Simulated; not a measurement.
# CsGeCl3: one candidate structure, part 2 of 3

Where does CsGeCl3 go from the start given, structure listed in a database for this formula (R3m, No. 160)?

DFT PBE, scalar-relativistic, plane waves, PAW. The steps go on from the part before.

## (4) The relaxation

input.yaml

```yaml
crystal:
  lattice:
    - [3.8482917196, 2.2218122602, 3.197327267]
    - [-3.8482917196, 2.2218122602, 3.197327267]
    - [0.0, -4.4436245204, 3.197327267]
  atoms:
    - { symbol: Cs, position: [0.9974295398, 0.9974295398, 0.9974295398] }
    - { symbol: Ge, position: [0.5142572612, 0.5142572612, 0.5142572612] }
    - { symbol: Cl, position: [0.4936348995, 0.4936348995, 0.9570434099] }
    - { symbol: Cl, position: [0.4936348995, 0.9570434099, 0.4936348995] }
    - { symbol: Cl, position: [0.9570434099, 0.4936348995, 0.4936348995] }
basis:
  ecutwfc: 420
kpoints:
  mp_grid: { grid: [6, 6, 6] }
hamiltonian:
  xc: pbe
scf:
  occupations: { method: gaussian, width: 0.02 }
output:
  forces: true
  stress: true
  eigenvalues: true
relax:
  adjacent_minimum: "off"
  f_tol: 0.01
  max_steps: 80
  cell: { stress_tol: 0.05 }
```

The run is started by

```
> dft run input.yaml --threads 1 --pin off --max-ram 2560MiB --backend cpu --events-out ev --progress --plain --runs-dir out
```

Output:

```text
Warning: RAYON_NUM_THREADS=1 ignored (pool sized by the plan → 1); use --threads N
Engine: dft, aarch64-unknown-linux-gnu
Pseudopotentials: kind: paw
Pseudopotential: Cs, paw, valence charge 9, recommended cutoff 420 eV (normal), Cs.paw
Pseudopotential: Ge, paw, valence charge 14, recommended cutoff 420 eV (normal), Ge.paw
Pseudopotential: Cl, paw, valence charge 7, recommended cutoff 420 eV (normal), Cl.paw
Functional definition: PBE
  parameter kappa = 0.804
  parameter beta = 0.06672455060314922
  exchange = pbe_x(kappa = kappa, mu = beta*pi^2/3)
  correlation = pbe_c(beta = beta)
Crystal: 5 atoms, lattice volume = 164.026 Å³
Basis set: ecut = 420 eV, 3179 PW (Γ), exchange–correlation on 80×80×80 points (8 copies of the dense FFT grid, shifted against one another)
Bands: 27, of which v1, the nominal top of the filled ones, is band 22 counted from 1 (21 counted from 0)
Symmetry: 6 space group operations
Space group: R3m (ITA 160), of the structure as read, at distance tolerance 5.5e-5 Å
k-points: 32 of 216 (time reversal used)
Non-local potential: Cs, projectors of the file, l = 0: 3, l = 1: 2, l = 2: 2, l = 3: 2
Non-local potential: Ge, projectors of the file, l = 0: 2, l = 1: 2, l = 2: 3, l = 3: 1
Non-local potential: Cl, projectors of the file, l = 0: 2, l = 1: 2, l = 2: 2
PAW form: soft (Blöchl's): semilocal exchange-correlation on the pseudo side does not see the compensation charge
PAW one-centre angular grid: Cs, 194 points (default); XC on 64 Gauss nodes
PAW one-centre angular grid: Ge, 590 points (default); XC on 64 Gauss nodes
PAW one-centre angular grid: Cl, 110 points (default); XC on 64 Gauss nodes
Initial density: superposition of atomic densities (neutral atoms: chi_scale 0, normalization atom), corrected by the library's trained network
Initial wavefunctions: pseudopotential atomic-orbital guess
Functional: x = pbe(κ = 0.804, μ = 0.2195149727645171), c = pbe(β = 0.06672455060314922)
SCF iter   1: F=—  HF=-13211.074641 eV  |F-HF|=—  |Δ(HF+E_count)|=         —  Δρ=1.01e-3  dr2=3.15e-3  ethr=1.77e-3  ⟨swp⟩=7.8  Hψ=4094  notcnv=0
preconditioner: auto → Resta (q_TF=auto, 2.191 Å⁻¹)  ε∞=3.3  [insulator: Δε(μ)=1.923 eV  Ē_g=10.830 eV  σ=0.020 eV  W_gap=1.00  n_scr=26 (ndim 8)  ℏωp=16.4 eV  f_vac=0.059  D(μ)=0.00/eV (n_scr^D=0)  ε∞_Penn≈3.3]
SCF iter   2: F=—  HF=-13211.072312 eV  |F-HF|=—  |Δ(HF+E_count)|=   2.33e-3  Δρ=3.81e-4  dr2=2.71e-4  ethr=7.17e-6  ⟨swp⟩=2.2  Hψ=1807  notcnv=0  defer=23
SCF iter   3: F=—  HF=-13211.072377 eV  |F-HF|=—  |Δ(HF+E_count)|=   6.46e-5  Δρ=2.08e-4  dr2=8.41e-5  ethr=6.17e-7  ⟨swp⟩=2.7  Hψ=1527  notcnv=0  defer=23
SCF iter   4: F=—  HF=-13211.072436 eV  |F-HF|=—  |Δ(HF+E_count)|=   5.87e-5  Δρ=4.21e-5  dr2=3.35e-6  ethr=1.91e-7  ⟨swp⟩=2.0  Hψ=1257  notcnv=0  defer=23
SCF iter   5: F=—  HF=-13211.072436 eV  |F-HF|=—  |Δ(HF+E_count)|=   5.11e-7  Δρ=1.77e-5  dr2=6.63e-7  ethr=7.61e-9  ⟨swp⟩=2.0  Hψ=1514  notcnv=0  defer=23
SCF iter   6: F=-13211.072436 eV  HF=-13211.072436 eV  |F-HF|=2.29e-8  |Δ(HF+E_count)|=   1.63e-7  Δρ=4.47e-6  dr2=5.28e-8  ethr=2.27e-10  ⟨swp⟩=7.5  Hψ=4385  notcnv=0
SCF 1 converged in 6 iterations: F = -13211.072436 eV  dr2 = 5.28e-8
relax step   1: F+E_penalty+E_count = -13211.07243623 eV  Δ(F+E_penalty+E_count) = +0.000e0 eV  max|allowed force component| = 8.417e-2 eV/Å  Δτ_max = 0.0000 Å  P = +0.143 GPa  Ω = 164.026 Å³  (6 SCF iters, dr2 threshold 1.00e-7 eV, accepted)
Crystal: 5 atoms, lattice volume = 165.705 Å³
Basis set: ecut = 420 eV, 3233 PW (Γ), exchange–correlation on 80×80×80 points (8 copies of the dense FFT grid, shifted against one another)
Initial density: handed on by an earlier stage of this run
Initial wavefunctions: those handed on with the density
iter 1 solved again at ethr=1.14e-6 eV; its pass at ethr=3.10e-3 eV (dr2=5.00e-4 eV) is discarded
SCF iter   1: F=—  HF=-13211.075935 eV  |F-HF|=—  |Δ(HF+E_count)|=         —  Δρ=4.85e-4  dr2=4.33e-4  ethr=1.14e-6  ⟨swp⟩=2.0  Hψ=4525  notcnv=0
preconditioner: auto → Resta (q_TF=auto, 2.187 Å⁻¹)  ε∞=3.3  [insulator: Δε(μ)=2.003 eV  Ē_g=10.811 eV  σ=0.020 eV  W_gap=1.00  n_scr=26 (ndim 8)  ℏωp=16.3 eV  f_vac=0.064  D(μ)=0.00/eV (n_scr^D=0)  ε∞_Penn≈3.3]
SCF iter   2: F=—  HF=-13211.075842 eV  |F-HF|=—  |Δ(HF+E_count)|=   9.26e-5  Δρ=2.51e-4  dr2=1.45e-4  ethr=9.83e-7  ⟨swp⟩=2.0  Hψ=1254  notcnv=0
SCF iter   3: F=—  HF=-13211.075792 eV  |F-HF|=—  |Δ(HF+E_count)|=   5.08e-5  Δρ=3.97e-5  dr2=8.03e-6  ethr=3.29e-7  ⟨swp⟩=2.1  Hψ=1273  notcnv=0
SCF iter   4: F=—  HF=-13211.075790 eV  |F-HF|=—  |Δ(HF+E_count)|=   1.90e-6  Δρ=2.16e-5  dr2=8.19e-7  ethr=1.82e-8  ⟨swp⟩=2.0  Hψ=1568  notcnv=0
SCF iter   5: F=-13211.075790 eV  HF=-13211.075790 eV  |F-HF|=6.15e-8  |Δ(HF+E_count)|=   1.14e-7  Δρ=8.62e-6  dr2=1.08e-7  ethr=1.01e-9  ⟨swp⟩=6.2  Hψ=4016  notcnv=0
SCF 2 converged in 5 iterations: F = -13211.075790 eV  dr2 = 1.08e-7
relax step   2: F+E_penalty+E_count = -13211.07578953 eV  Δ(F+E_penalty+E_count) = -3.353e-3 eV  max|allowed force component| = 7.459e-2 eV/Å  Δτ_max = 0.0122 Å  P = +0.083 GPa  Ω = 165.705 Å³  energy of the carried Pulay correction = -5.369e-5 eV  (5 SCF iters, dr2 threshold 4.43e-7 eV, accepted)
Crystal: 5 atoms, lattice volume = 169.406 Å³
Basis set: ecut = 420 eV, 3305 PW (Γ), exchange–correlation on 80×80×80 points (8 copies of the dense FFT grid, shifted against one another)
iter 1 solved again at ethr=6.43e-6 eV; its pass at ethr=3.10e-3 eV (dr2=2.83e-3 eV) is discarded
SCF iter   1: F=—  HF=-13211.079930 eV  |F-HF|=—  |Δ(HF+E_count)|=         —  Δρ=1.16e-3  dr2=2.83e-3  ethr=6.43e-6  ⟨swp⟩=2.0  Hψ=4868  notcnv=0
preconditioner: auto → Resta (q_TF=auto, 2.179 Å⁻¹)  ε∞=3.2  [insulator: Δε(μ)=2.152 eV  Ē_g=10.804 eV  σ=0.020 eV  W_gap=1.00  n_scr=26 (ndim 8)  ℏωp=16.1 eV  f_vac=0.073  D(μ)=0.00/eV (n_scr^D=0)  ε∞_Penn≈3.2]
SCF iter   2: F=—  HF=-13211.079236 eV  |F-HF|=—  |Δ(HF+E_count)|=   6.94e-4  Δρ=6.04e-4  dr2=9.86e-4  ethr=6.43e-6  ⟨swp⟩=1.0  Hψ=864  notcnv=0
SCF iter   3: F=—  HF=-13211.078860 eV  |F-HF|=—  |Δ(HF+E_count)|=   3.76e-4  Δρ=1.08e-4  dr2=3.85e-5  ethr=2.24e-6  ⟨swp⟩=2.0  Hψ=1357  notcnv=0
SCF iter   4: F=—  HF=-13211.078857 eV  |F-HF|=—  |Δ(HF+E_count)|=   3.21e-6  Δρ=5.60e-5  dr2=6.97e-6  ethr=8.76e-8  ⟨swp⟩=2.0  Hψ=1568  notcnv=0
SCF iter   5: F=—  HF=-13211.078854 eV  |F-HF|=—  |Δ(HF+E_count)|=   2.62e-6  Δρ=1.79e-5  dr2=5.85e-7  ethr=1.58e-8  ⟨swp⟩=2.0  Hψ=1562  notcnv=0
SCF iter   6: F=-13211.078855 eV  HF=-13211.078854 eV  |F-HF|=5.61e-8  |Δ(HF+E_count)|=   3.31e-7  Δρ=4.07e-6  dr2=2.62e-8  ethr=7.90e-10  ⟨swp⟩=6.0  Hψ=3809  notcnv=0
SCF 3 converged in 6 iterations: F = -13211.078855 eV  dr2 = 2.62e-8
relax step   3: F+E_penalty+E_count = -13211.07885453 eV  Δ(F+E_penalty+E_count) = -3.065e-3 eV  max|allowed force component| = 4.006e-2 eV/Å  Δτ_max = 0.0244 Å  P = +0.066 GPa  Ω = 169.406 Å³  energy of the carried Pulay correction = -1.702e-4 eV  (6 SCF iters, dr2 threshold 3.48e-7 eV, accepted)
Crystal: 5 atoms, lattice volume = 170.021 Å³
Basis set: ecut = 420 eV, 3323 PW (Γ), exchange–correlation on 80×80×80 points (8 copies of the dense FFT grid, shifted against one another)
iter 1 solved again at ethr=6.33e-7 eV; its pass at ethr=3.10e-3 eV (dr2=2.79e-4 eV) is discarded
SCF iter   1: F=—  HF=-13211.079016 eV  |F-HF|=—  |Δ(HF+E_count)|=         —  Δρ=2.85e-4  dr2=2.65e-4  ethr=6.33e-7  ⟨swp⟩=2.1  Hψ=4376  notcnv=0
preconditioner: auto → Resta (q_TF=auto, 2.178 Å⁻¹)  ε∞=3.2  [insulator: Δε(μ)=2.149 eV  Ē_g=10.791 eV  σ=0.020 eV  W_gap=1.00  n_scr=26 (ndim 8)  ℏωp=16.1 eV  f_vac=0.074  D(μ)=0.00/eV (n_scr^D=0)  ε∞_Penn≈3.2]
SCF iter   2: F=—  HF=-13211.078941 eV  |F-HF|=—  |Δ(HF+E_count)|=   7.51e-5  Δρ=1.31e-4  dr2=4.42e-5  ethr=6.03e-7  ⟨swp⟩=2.0  Hψ=1162  notcnv=0
SCF iter   3: F=—  HF=-13211.078931 eV  |F-HF|=—  |Δ(HF+E_count)|=   1.00e-5  Δρ=4.45e-5  dr2=5.16e-6  ethr=1.00e-7  ⟨swp⟩=2.0  Hψ=1566  notcnv=0
SCF iter   4: F=—  HF=-13211.078930 eV  |F-HF|=—  |Δ(HF+E_count)|=   1.12e-6  Δρ=1.38e-5  dr2=3.59e-7  ethr=1.17e-8  ⟨swp⟩=2.0  Hψ=1568  notcnv=0
SCF iter   5: F=-13211.078930 eV  HF=-13211.078930 eV  |F-HF|=6.61e-8  |Δ(HF+E_count)|=   1.23e-7  Δρ=5.64e-6  dr2=5.26e-8  ethr=2.28e-10  ⟨swp⟩=5.2  Hψ=3797  notcnv=0
SCF 4 converged in 5 iterations: F = -13211.078930 eV  dr2 = 5.26e-8
relax step   4: F+E_penalty+E_count = -13211.07893028 eV  Δ(F+E_penalty+E_count) = -7.575e-5 eV  max|allowed force component| = 2.262e-2 eV/Å  Δτ_max = 0.0031 Å  P = -0.061 GPa  Ω = 170.021 Å³  energy of the carried Pulay correction = -1.893e-4 eV  (5 SCF iters, dr2 threshold 1.00e-7 eV, accepted)
Crystal: 5 atoms, lattice volume = 169.657 Å³
iter 1 solved again at ethr=1.21e-7 eV; its pass at ethr=3.10e-3 eV (dr2=5.31e-5 eV) is discarded
SCF iter   1: F=—  HF=-13211.079057 eV  |F-HF|=—  |Δ(HF+E_count)|=         —  Δρ=1.10e-4  dr2=4.60e-5  ethr=1.21e-7  ⟨swp⟩=2.1  Hψ=4358  notcnv=0
preconditioner: auto → Resta (q_TF=auto, 2.179 Å⁻¹)  ε∞=3.2  [insulator: Δε(μ)=2.148 eV  Ē_g=10.796 eV  σ=0.020 eV  W_gap=1.00  n_scr=26 (ndim 8)  ℏωp=16.1 eV  f_vac=0.073  D(μ)=0.00/eV (n_scr^D=0)  ε∞_Penn≈3.2]
SCF iter   2: F=—  HF=-13211.079049 eV  |F-HF|=—  |Δ(HF+E_count)|=   8.06e-6  Δρ=4.72e-5  dr2=7.66e-6  ethr=1.05e-7  ⟨swp⟩=2.5  Hψ=1346  notcnv=0
SCF iter   3: F=—  HF=-13211.079047 eV  |F-HF|=—  |Δ(HF+E_count)|=   1.83e-6  Δρ=1.58e-5  dr2=7.71e-7  ethr=1.74e-8  ⟨swp⟩=2.1  Hψ=1402  notcnv=0
SCF iter   4: F=—  HF=-13211.079047 eV  |F-HF|=—  |Δ(HF+E_count)|=   1.47e-7  Δρ=5.85e-6  dr2=7.48e-8  ethr=1.75e-9  ⟨swp⟩=2.0  Hψ=1568  notcnv=0
SCF iter   5: F=-13211.079047 eV  HF=-13211.079047 eV  |F-HF|=7.18e-9  |Δ(HF+E_count)|=   2.79e-9  Δρ=2.21e-6  dr2=1.12e-8  ethr=7.27e-11  ⟨swp⟩=4.8  Hψ=3590  notcnv=0
SCF 5 converged in 5 iterations: F = -13211.079047 eV  dr2 = 1.12e-8
relax step   5: F+E_penalty+E_count = -13211.07904654 eV  Δ(F+E_penalty+E_count) = -1.163e-4 eV  max|allowed force component| = 2.656e-3 eV/Å  Δτ_max = 0.0013 Å  P = -0.005 GPa  Ω = 169.657 Å³  energy of the carried Pulay correction = -1.780e-4 eV  (5 SCF iters, dr2 threshold 3.20e-8 eV, accepted)
Initial wavefunctions: pseudopotential atomic-orbital guess (no wavefunctions were taken with the density)
iter 1 solved again at ethr=1.51e-6 eV; its pass at ethr=3.10e-3 eV (dr2=6.66e-4 eV) is discarded
SCF iter   1: F=—  HF=-13211.065491 eV  |F-HF|=—  |Δ(HF+E_count)|=         —  Δρ=4.08e-4  dr2=7.63e-6  ethr=1.51e-6  ⟨swp⟩=3.0  Hψ=6282  notcnv=0
preconditioner: auto → Resta (q_TF=auto, 2.179 Å⁻¹)  ε∞=3.2  [insulator: Δε(μ)=2.148 eV  Ē_g=10.798 eV  σ=0.020 eV  W_gap=1.00  n_scr=26 (ndim 8)  ℏωp=16.1 eV  f_vac=0.073  D(μ)=0.00/eV (n_scr^D=0)  ε∞_Penn≈3.2]
SCF iter   2: F=—  HF=-13211.075488 eV  |F-HF|=—  |Δ(HF+E_count)|=   1.00e-2  Δρ=2.05e-4  dr2=1.74e-6  ethr=1.73e-8  ⟨swp⟩=2.1  Hψ=1561  notcnv=0
SCF iter   3: F=—  HF=-13211.078998 eV  |F-HF|=—  |Δ(HF+E_count)|=   3.51e-3  Δρ=5.14e-5  dr2=1.54e-7  ethr=3.96e-9  ⟨swp⟩=2.0  Hψ=1500  notcnv=0
SCF iter   4: F=—  HF=-13211.079239 eV  |F-HF|=—  |Δ(HF+E_count)|=   2.41e-4  Δρ=2.85e-6  dr2=7.02e-9  ethr=3.50e-10  ⟨swp⟩=2.0  Hψ=1408  notcnv=0
SCF iter   5: F=—  HF=-13211.079239 eV  |F-HF|=—  |Δ(HF+E_count)|=   4.77e-7  Δρ=8.87e-7  dr2=1.81e-9  ethr=1.60e-11  ⟨swp⟩=2.0  Hψ=1568  notcnv=0
SCF iter   6: F=—  HF=-13211.079239 eV  |F-HF|=—  |Δ(HF+E_count)|=   1.11e-8  Δρ=3.17e-7  dr2=4.40e-10  ethr=4.12e-12  ⟨swp⟩=2.0  Hψ=1568  notcnv=0
SCF iter   7: F=-13211.079239 eV  HF=-13211.079239 eV  |F-HF|=2.91e-11  |Δ(HF+E_count)|=  2.60e-10  Δρ=5.89e-8  dr2=5.78e-12  ethr=1.00e-12  ⟨swp⟩=3.0  Hψ=3617  notcnv=0
SCF 6 converged in 7 iterations: F = -13211.079239 eV  dr2 = 5.78e-12
relax step   6: F+E_penalty+E_count = -13211.07923915 eV  Δ(F+E_penalty+E_count) = -1.926e-4 eV  max|allowed force component| = 2.816e-3 eV/Å  Δτ_max = 0.0000 Å  P = -0.004 GPa  Ω = 169.657 Å³  stress off target by 1.22e-2 GPa  SCF on the basis re-selected at this cell (its energy is not comparable with the rows above)  (7 SCF iters)
basis re-selected at this cell: Δ(F+E_penalty+E_count) = -1.926e-4 eV, ΔP = +0.001 GPa vs the last step (what re-selecting the basis moved, of the pressure what is left beyond the Pulay correction that the steps carried, after the strain that the cell walked since its last selection, with what the two solves' SCF thresholds leave and, on support functions, any second-order correction that the steps lacked; it is no measure of the basis error at this ecutwfc). This SCF's stress stands 1.22e-2 GPa from its target on what of the cell is left free (relax.cell.stress_tol is 5.00e-2 GPa) and its largest allowed force component is 2.82e-3 eV/Å (relax.f_tol is 1.00e-2 eV/Å): within both
SCF converged after 7 iterations
Free energy (F): -13211.079239 eV
Harris-Foulkes:  -13211.079239 eV  (|F-HF|=2.91e-11)
Internal energy: -13211.079239 eV  (E = F + TS)
E sigma→0 (E₀):  -13211.079239 eV
Fermi energy:    4.340607 eV
--- Per-component energies (eV) ---
  E_band       = -346.808695
  E_kinetic    = 732.939220
  E_local      = -4245.775958  (includes V_loc(G=0)·N_el)
  E_nonlocal   = 528.646671
  E_hartree    = 1752.808274
  E_xc         = -570.683980
  E_vxc        = -555.849521  (∫ρ·V_xc dr)
  E_paw        = -9057.946125  (= ΣΔE_a)
  E_vpaw       = -312.386280  (= ΣTr[D̂ρ^β])
  E_aug_tail   = 0.000593  (compensation charges beyond the density's cutoff)
  E_ewald      = -2351.067934
  E_smearing   = -0.000000  (= −TS)
  E_closure    = -0.000000  (closes the sum)
  Σ components = -13211.079239   (vs F -13211.079239, Δ=0.00e0)
--- Forces (eV/Å), atoms counted from 1 ---
  atom   1  Cs     0.00000000    -0.00000000     0.00206278
  atom   2  Ge     0.00000000     0.00000000     0.00281564
  atom   3  Cl     0.00000000    -0.00006208    -0.00162594
  atom   4  Cl    -0.00005377     0.00003104    -0.00162594
  atom   5  Cl     0.00005377     0.00003104    -0.00162594
  max |Σ_I F_I| component: 6.06e-7 eV/Å
--- Stress (GPa, compression-positive) ---
       -0.012173       0.000000       0.000000
        0.000000      -0.012173       0.000000
        0.000000       0.000000       0.011166
  P = ⅓ Tr σ = -0.0044 GPa (-0.044 kbar)
--- Band table (eV; the first three rows and the last of 32) ---
  k-point 0: bands = ["-21.2682", "-21.2682", "-21.2357", "-21.2357", "-21.2167", "-17.8177", "-12.0114", "-11.2904", "-11.2904", "-4.6297", "-4.6285", "-4.6285", "-3.7084", "-1.3686", "-1.3686", "-0.5614", "0.6718", "0.6718", "0.8463", "0.9224", "0.9224", "1.0717", "6.9640", "7.8185", "7.8185", "8.2691", "8.5482"]
  k-point 1: bands = ["-21.2682", "-21.2680", "-21.2357", "-21.2356", "-21.2167", "-17.8170", "-11.9879", "-11.3182", "-11.2897", "-4.6294", "-4.6228", "-4.6182", "-3.8649", "-1.3540", "-1.2919", "-0.3492", "0.6071", "0.6513", "0.8126", "0.8400", "0.9047", "1.1812", "7.2179", "7.9796", "7.9916", "8.1025", "8.4356"]
  k-point 2: bands = ["-21.2682", "-21.2677", "-21.2357", "-21.2355", "-21.2167", "-17.8156", "-11.9339", "-11.3808", "-11.2884", "-4.6217", "-4.6111", "-4.6059", "-4.1172", "-1.3237", "-1.1943", "-0.0561", "0.4974", "0.6416", "0.7196", "0.8187", "0.8595", "1.4737", "6.8434", "7.8633", "8.3763", "8.4235", "8.5864"]
  k-point 31: bands = ["-21.2672", "-21.2672", "-21.2353", "-21.2353", "-21.2168", "-17.8108", "-11.7124", "-11.4279", "-11.4279", "-5.2178", "-4.6927", "-4.6927", "-4.6925", "-0.1257", "-0.1257", "-0.0968", "0.1893", "0.1893", "1.1777", "1.1777", "1.2226", "3.2669", "5.4143", "5.4634", "5.4634", "8.7722", "8.9520"]
--- Relaxed structure (5 steps of the walk, 5 accepted, 1 SCFs on fresh bases) ---
  F+E_penalty+E_count = -13211.07923915 eV   max|allowed force component| = 2.816e-3 eV/Å   (the final SCF, on the basis selected at the relaxed cell)
  cell:  # Å, volume = 169.6571 Å³
    - [3.8847638330524226, 2.2428694447509385, 3.24527972330317]
    - [-3.8847638330524226, 2.2428694447509385, 3.24527972330317]
    - [5.792038422440805e-18, -4.485738889501877, 3.24527972330317]
  atoms:
    - { symbol: Cs, position: [0.9991718766244277, 0.9991718766244277, 0.9991718766244277] }
    - { symbol: Ge, position: [0.5167201818247584, 0.5167201818247584, 0.5167201818247584] }
    - { symbol: Cl, position: [0.494628643849095, 0.494628643849095, 0.9508506637526246] }
    - { symbol: Cl, position: [0.494628643849095, 0.9508506637526246, 0.49462864384909494] }
    - { symbol: Cl, position: [0.9508506637526246, 0.494628643849095, 0.49462864384909494] }
```

It took 1.7 min on 1 thread of Arm Neoverse V1, shared host; peak memory 0.44 GiB.

Step by step:

| step | energy from step 1 (eV/cell) | largest force component (eV/Å) | pressure (GPa) | volume (Å³) |
| --- | --- | --- | --- | --- |
| 1 | 0.0000 | 0.0842 | 0.14 | 164.03 |
| 2 | -0.0034 | 0.0746 | 0.08 | 165.71 |
| 3 | -0.0064 | 0.0401 | 0.07 | 169.41 |
| 4 | -0.0065 | 0.0226 | -0.06 | 170.02 |
| 5 | -0.0066 | 0.0027 | -0.01 | 169.66 |
| 6 | -0.0068 | 0.0028 | 0.00 | 169.66 |

Step 1 is the start. Step 6 repeats the geometry before it on a plane-wave basis chosen anew for that cell, so its energy need not be comparable with the rows above.

Lengths and angles in the start's conventional setting:

|  | before | after | change |
| --- | --- | --- | --- |
| a (Å) | 7.697 | 7.770 | +0.9 % |
| b (Å) | 7.697 | 7.770 | +0.9 % |
| c (Å) | 9.592 | 9.736 | +1.5 % |
| volume (Å³/atom) | 32.81 | 33.93 | +3.4 % |
| shortest distance (Å) | 2.427 | 2.406 | -0.8 % |
| space group (0.01 Å) | R3m | R3m | same |

Forces and stress were held to the start's 6 operations: a distortion of lower symmetry was not tested.

[end of part 2 of 3]
